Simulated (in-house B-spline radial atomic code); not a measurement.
**Md⁵⁰⁺: ionisation energy by several methods**

Wanted: one ionisation energy, Md⁵⁰⁺ to configuration [Kr] 4d10 4f4, up the ladder of functionals.

Program: in-house B-spline radial atomic code version 1. Level of theory: scalar-relativistic (X2C), several functionals, spin-polarised, exact exchange averaged over the configuration; spherical all-electron atom at the radial basis limit. These are calculated values, not measurements, unless marked.

### Step 1. The system

```
element       : mendelevium (Z = 101)
charge        : +50
electrons     : 51
configuration : [Kr] 4d10 4f5
nucleus       : Fermi, rms radius 5.892 fm
```

The outer shells:

[Kr] 4d10 4f5
```
[Kr] core
4d [↑↓][↑↓][↑↓][↑↓][↑↓]
4f [↑ ][↑ ][↑ ][↑ ][↑ ][  ][  ]
```

Where spins are not typed, each open shell is filled with up spins first.

### Step 2. B97-1

Input settings:

```ini
Z = 101
electrons = 51.0
configuration = [Kr] 4d10 4f5
hamiltonian = x2c
method = b97_1
spin_polarised = True
nucleus = fermi
rms_radius = 5.892056891708521
mass_number = 258
atomic_mass = 258.098433634
speed_of_light = 137.035999084
exact_exchange = averaged over the configuration
```

Command:

```sh
> python run_scf.py task.json out
```

The settings of every run stand in task.json; they run in order.

The program writes no log. Results of the run, from its result record (rounded, main fields):

```text
status: converged
scf [iteration, energy, orbital gradient]:
  - [1, -33860.4156081, 8.92]
  - [2, -33994.9949413, 1.69]
  - [3, -34002.9658342, 0.626]
  - [4, -34004.1023742, 0.233]
  - [5, -34004.2729581, 0.0592]
  - [6, -34004.2854587, 0.00116]
  - [7, -34004.2854616, 1.57e-05]
  - [8, -34004.2854616, 2.7e-07]
energy [hartree]: {"total": -34004.2854616, "kinetic": 44597.6421574, "nuclear": -85841.9370403, "coulomb": 7724.10075807, "exact_exchange": -99.7210703901, "xc": -384.370266427}
orbitals [hartree, bohr; first row names the columns]:
  - ["name", "occ", "eps", "<r>", "<r^2>", "<1/r>", "r_max"]
  - ["1s up", 1.0, -5439.1631, 0.010804, 0.00017236, 175.25, 0.0056493]
  - ["1s down", 1.0, -5439.1642, 0.010804, 0.00017236, 175.25, 0.0056493]
  - ["2s up", 1.0, -1125.2673, 0.048349, 0.0028491, 42.664, 0.041281]
  - ["2s down", 1.0, -1125.2479, 0.048347, 0.0028488, 42.666, 0.041281]
  - ["2p up", 3.0, -927.02831, 0.046483, 0.0026726, 28.213, 0.035548]
  - ["2p down", 3.0, -927.0089, 0.046481, 0.0026722, 28.214, 0.035547]
  - ["3s up", 1.0, -355.2231, 0.12674, 0.018551, 14.819, 0.1184]
  - ["3s down", 1.0, -354.82584, 0.12663, 0.01852, 14.837, 0.11834]
  - ["3p up", 3.0, -300.79856, 0.13222, 0.020405, 11.064, 0.12254]
  - ["3p down", 3.0, -300.34722, 0.13207, 0.020361, 11.078, 0.12245]
  - ["3d up", 5.0, -256.61826, 0.12203, 0.017366, 9.795, 0.10109]
  - ["3d down", 5.0, -256.21102, 0.12183, 0.017307, 9.8085, 0.10098]
  - ["4s up", 1.0, -150.59489, 0.26368, 0.078563, 6.5063, 0.25731]
  - ["4s down", 1.0, -150.04369, 0.26398, 0.078731, 6.4902, 0.2574]
  - ["4p up", 3.0, -131.59933, 0.28176, 0.090172, 5.2143, 0.27512]
  - ["4p down", 3.0, -131.08666, 0.2822, 0.090431, 5.2001, 0.27527]
  - ["4d up", 5.0, -114.39267, 0.28555, 0.09346, 4.6722, 0.27476]
  - ["4d down", 5.0, -113.83199, 0.28623, 0.093869, 4.6558, 0.27501]
  - ["4f up", 5.0, -99.426385, 0.26471, 0.079537, 4.3568, 0.22687]
sum_r [bohr^k]: {"-1": 911.8702, "1": 9.064764, "2": 2.388253}
radius_at_0.001 [bohr]: 0.8486
radius_enclosing_fraction [bohr]: {"0.5": 0.1503, "0.9": 0.3509, "0.99": 0.4978}
slater [hartree]:
  F0(4d up,4d up): 3.1417
  F2(4d up,4d up): 1.5916
  F4(4d up,4d up): 1.0826
  F0(4d up,4d down): 3.1379
  F2(4d up,4d down): 1.5907
  F4(4d up,4d down): 1.082
  F0(4d up,4f up): 3.2364
  F2(4d up,4f up): 1.6048
  F4(4d up,4f up): 1.0404
  G1(4d up,4f up): 1.6082
  G3(4d up,4f up): 1.122
  G5(4d up,4f up): 0.82816
  F0(4d down,4d down): 3.1342
  F2(4d down,4d down): 1.5898
  F4(4d down,4d down): 1.0814
  F0(4d down,4f up): 3.2324
  F2(4d down,4f up): 1.6036
  F4(4d down,4f up): 1.0396
  F0(4f up,4f up): 3.4151
  F2(4f up,4f up): 1.8343
  F4(4f up,4f up): 1.2038
  F6(4f up,4f up): 0.88311
ionisation_energy [hartree]: 100.630158
```

It took 0.56 s on 1 thread, shared host.

The run also solves the next ion with the same method; the record keeps the difference, ionisation_energy. radius_at_0.001 is where the density falls to 0.001 electrons per bohr³.

Radial density 4πr²n(r) and radial functions P(r) = rR(r):

| r (bohr) | 4πr²n | 4d down | 4f up |
| --- | --- | --- | --- |
| 0.00101 | 63.65 | 0.0001 | 0.0000 |
| 0.00146 | 87.15 | 0.0004 | 0.0000 |
| 0.00210 | 114.1 | 0.0009 | 0.0000 |
| 0.00301 | 140.8 | 0.0022 | 0.0000 |
| 0.00433 | 161.0 | 0.0054 | 0.0000 |
| 0.00622 | 165.5 | 0.0133 | 0.0002 |
| 0.00895 | 151.2 | 0.0327 | 0.0006 |
| 0.0129 | 131.8 | 0.0782 | 0.0021 |
| 0.0185 | 138.7 | 0.1769 | 0.0072 |
| 0.0266 | 181.5 | 0.3748 | 0.0240 |
| 0.0382 | 203.6 | 0.7094 | 0.0748 |
| 0.0549 | 168.7 | 1.1329 | 0.2125 |
| 0.0790 | 171.7 | 1.3573 | 0.5296 |
| 0.114 | 187.5 | 0.8368 | 1.1054 |
| 0.163 | 112.6 | -0.5835 | 1.7818 |
| 0.235 | 110.6 | -1.9650 | 2.0902 |
| 0.337 | 76.31 | -1.8750 | 1.5787 |
| 0.485 | 11.07 | -0.7626 | 0.6445 |
| 0.697 | 0.2198 | -0.1111 | 0.1099 |
| 1.00 | 0.0003131 | -0.0040 | 0.0053 |

Clear maxima of the radial density (full grid of the record): 0.0052, 0.038, 0.095, 0.23 bohr.

### Step 3. TPSSh

Settings: those of step 2 with these lines changed.

```diff
@@ -4,3 +4,3 @@
 hamiltonian = x2c
-method = b97_1
+method = tpssh
 spin_polarised = True
```

Results of the run:

```text
status: converged
scf [iteration, energy, orbital gradient]:
  - [1, -34003.3261338, 0.174]
  - [2, -34003.3331402, 0.00196]
  - [3, -34003.3331461, 0.00082]
  - [4, -34003.3331469, 0.000351]
  - [5, -34003.333147, 5.05e-05]
  - [6, -34003.333147, 4.94e-06]
  - [7, -34003.333147, 2.78e-06]
  - [8, -34003.333147, 4.31e-07]
energy [hartree]: {"total": -34003.333147, "kinetic": 44593.8374687, "nuclear": -85837.4893309, "coulomb": 7723.75956923, "exact_exchange": -47.4862564736, "xc": -435.954597614}
orbitals [hartree, bohr; first row names the columns]:
  - ["name", "occ", "eps", "<r>"]
  - ["1s up", 1.0, -5437.3925, 0.010804]
  - ["1s down", 1.0, -5437.3935, 0.010804]
  - ["2s up", 1.0, -1123.9522, 0.048342]
  - ["2s down", 1.0, -1123.9442, 0.048341]
  - ["2p up", 3.0, -925.87938, 0.046474]
  - ["2p down", 3.0, -925.86919, 0.046472]
  - ["3s up", 1.0, -354.56534, 0.1267]
  - ["3s down", 1.0, -354.24156, 0.1266]
  - ["3p up", 3.0, -300.21113, 0.13219]
  - ["3p down", 3.0, -299.82746, 0.13205]
  - ["3d up", 5.0, -256.05905, 0.12204]
  - ["3d down", 5.0, -255.71807, 0.12186]
  - ["4s up", 1.0, -150.32486, 0.2637]
  - ["4s down", 1.0, -149.79309, 0.26403]
  - ["4p up", 3.0, -131.37794, 0.28176]
  - ["4p down", 3.0, -130.88823, 0.28219]
  - ["4d up", 5.0, -114.18362, 0.28563]
  - ["4d down", 5.0, -113.6636, 0.28626]
  - ["4f up", 5.0, -99.212367, 0.26484]
sum_r [bohr^k]: {"-1": 911.8007, "1": 9.065851, "2": 2.388828}
ionisation_energy [hartree]: 100.594835
```

It took 0.85 s on 1 thread, shared host.

Meta-GGA runs start from a PBE run whose iterations are not counted.

### Step 4. CAM-B3LYP

Settings: those of step 3 with these lines changed.

```diff
@@ -4,3 +4,3 @@
 hamiltonian = x2c
-method = tpssh
+method = camb3lyp
 spin_polarised = True
```

Results of the run:

```text
status: converged
scf [iteration, energy, orbital gradient]:
  - [1, -33862.2711069, 8.9]
  - [2, -33996.8973636, 1.66]
  - [3, -34004.7755406, 0.624]
  - [4, -34005.9006225, 0.236]
  - [5, -34006.0698583, 0.0585]
  - [6, -34006.0821992, 0.00108]
  - [7, -34006.0822021, 1.45e-05]
  - [8, -34006.0822021, 3.71e-07]
energy [hartree]: {"total": -34006.0822021, "kinetic": 44601.3501221, "nuclear": -85845.684312, "coulomb": 7724.06836331, "exact_exchange": -94.4469282769, "xc": -391.369447238}
orbitals [hartree, bohr; first row names the columns]:
  - ["name", "occ", "eps", "<r>"]
  - ["1s up", 1.0, -5439.2676, 0.010804]
  - ["1s down", 1.0, -5439.2686, 0.010804]
  - ["2s up", 1.0, -1125.1375, 0.048347]
  - ["2s down", 1.0, -1125.1213, 0.048345]
  - ["2p up", 3.0, -926.9734, 0.046478]
  - ["2p down", 3.0, -926.95661, 0.046475]
  - ["3s up", 1.0, -355.17677, 0.12673]
  - ["3s down", 1.0, -354.78253, 0.12662]
  - ["3p up", 3.0, -300.77945, 0.1322]
  - ["3p down", 3.0, -300.33579, 0.13207]
  - ["3d up", 5.0, -256.60142, 0.12202]
  - ["3d down", 5.0, -256.20467, 0.12183]
  - ["4s up", 1.0, -150.61494, 0.26367]
  - ["4s down", 1.0, -150.05891, 0.26396]
  - ["4p up", 3.0, -131.63465, 0.28177]
  - ["4p down", 3.0, -131.11633, 0.28219]
  - ["4d up", 5.0, -114.43359, 0.28561]
  - ["4d down", 5.0, -113.87411, 0.28624]
  - ["4f up", 5.0, -99.466238, 0.2648]
sum_r [bohr^k]: {"-1": 911.9056, "1": 9.065307, "2": 2.388768}
ionisation_energy [hartree]: 100.617605
```

It took 1.1 s on 1 thread, shared host.

### Step 5. Results

| method | rung | total energy (hartree) | ΔSCF (eV) | −ε highest (eV) | ΔSCF less tabulated (eV) |
| --- | --- | --- | --- | --- | --- |
| B97-1 | global hybrid | -34004.2855 | 2738.29 | 2705.53 (4f up) | +58.29 |
| TPSSh | global hybrid | -34003.3331 | 2737.32 | 2699.71 (4f up) | +57.32 |
| CAM-B3LYP | range-separated hybrid | -34006.0822 | 2737.94 | 2706.61 (4f up) | +57.94 |

The tabulated ionisation energy is 2680 ± 140 eV (tabulated theoretical; NIST Atomic Spectra Database). TPSSh comes nearest (+57.32 eV) and B97-1 is farthest (+58.29 eV, 2.2 %). The table's own uncertainty is as large as these misses, so the order means little. All methods miss on the same side by much the same amount, which points to something that they share. Relativistic terms that these runs lack can be as large as the gaps between close methods, so the nearest may be so by luck. Spin-orbit coupling is left out. Open shells are averaged (over orientations, and over spins where the run is restricted), while tables refer to the lowest levels.

What each method cost (CPU seconds, one thread, shared host; runs marked * also made radial tables):

| method | CPU time | miss (eV) |
| --- | --- | --- |
| B97-1* | 0.56 s | +58.29 |
| TPSSh | 0.85 s | +57.32 |
| CAM-B3LYP | 1.1 s | +57.94 |
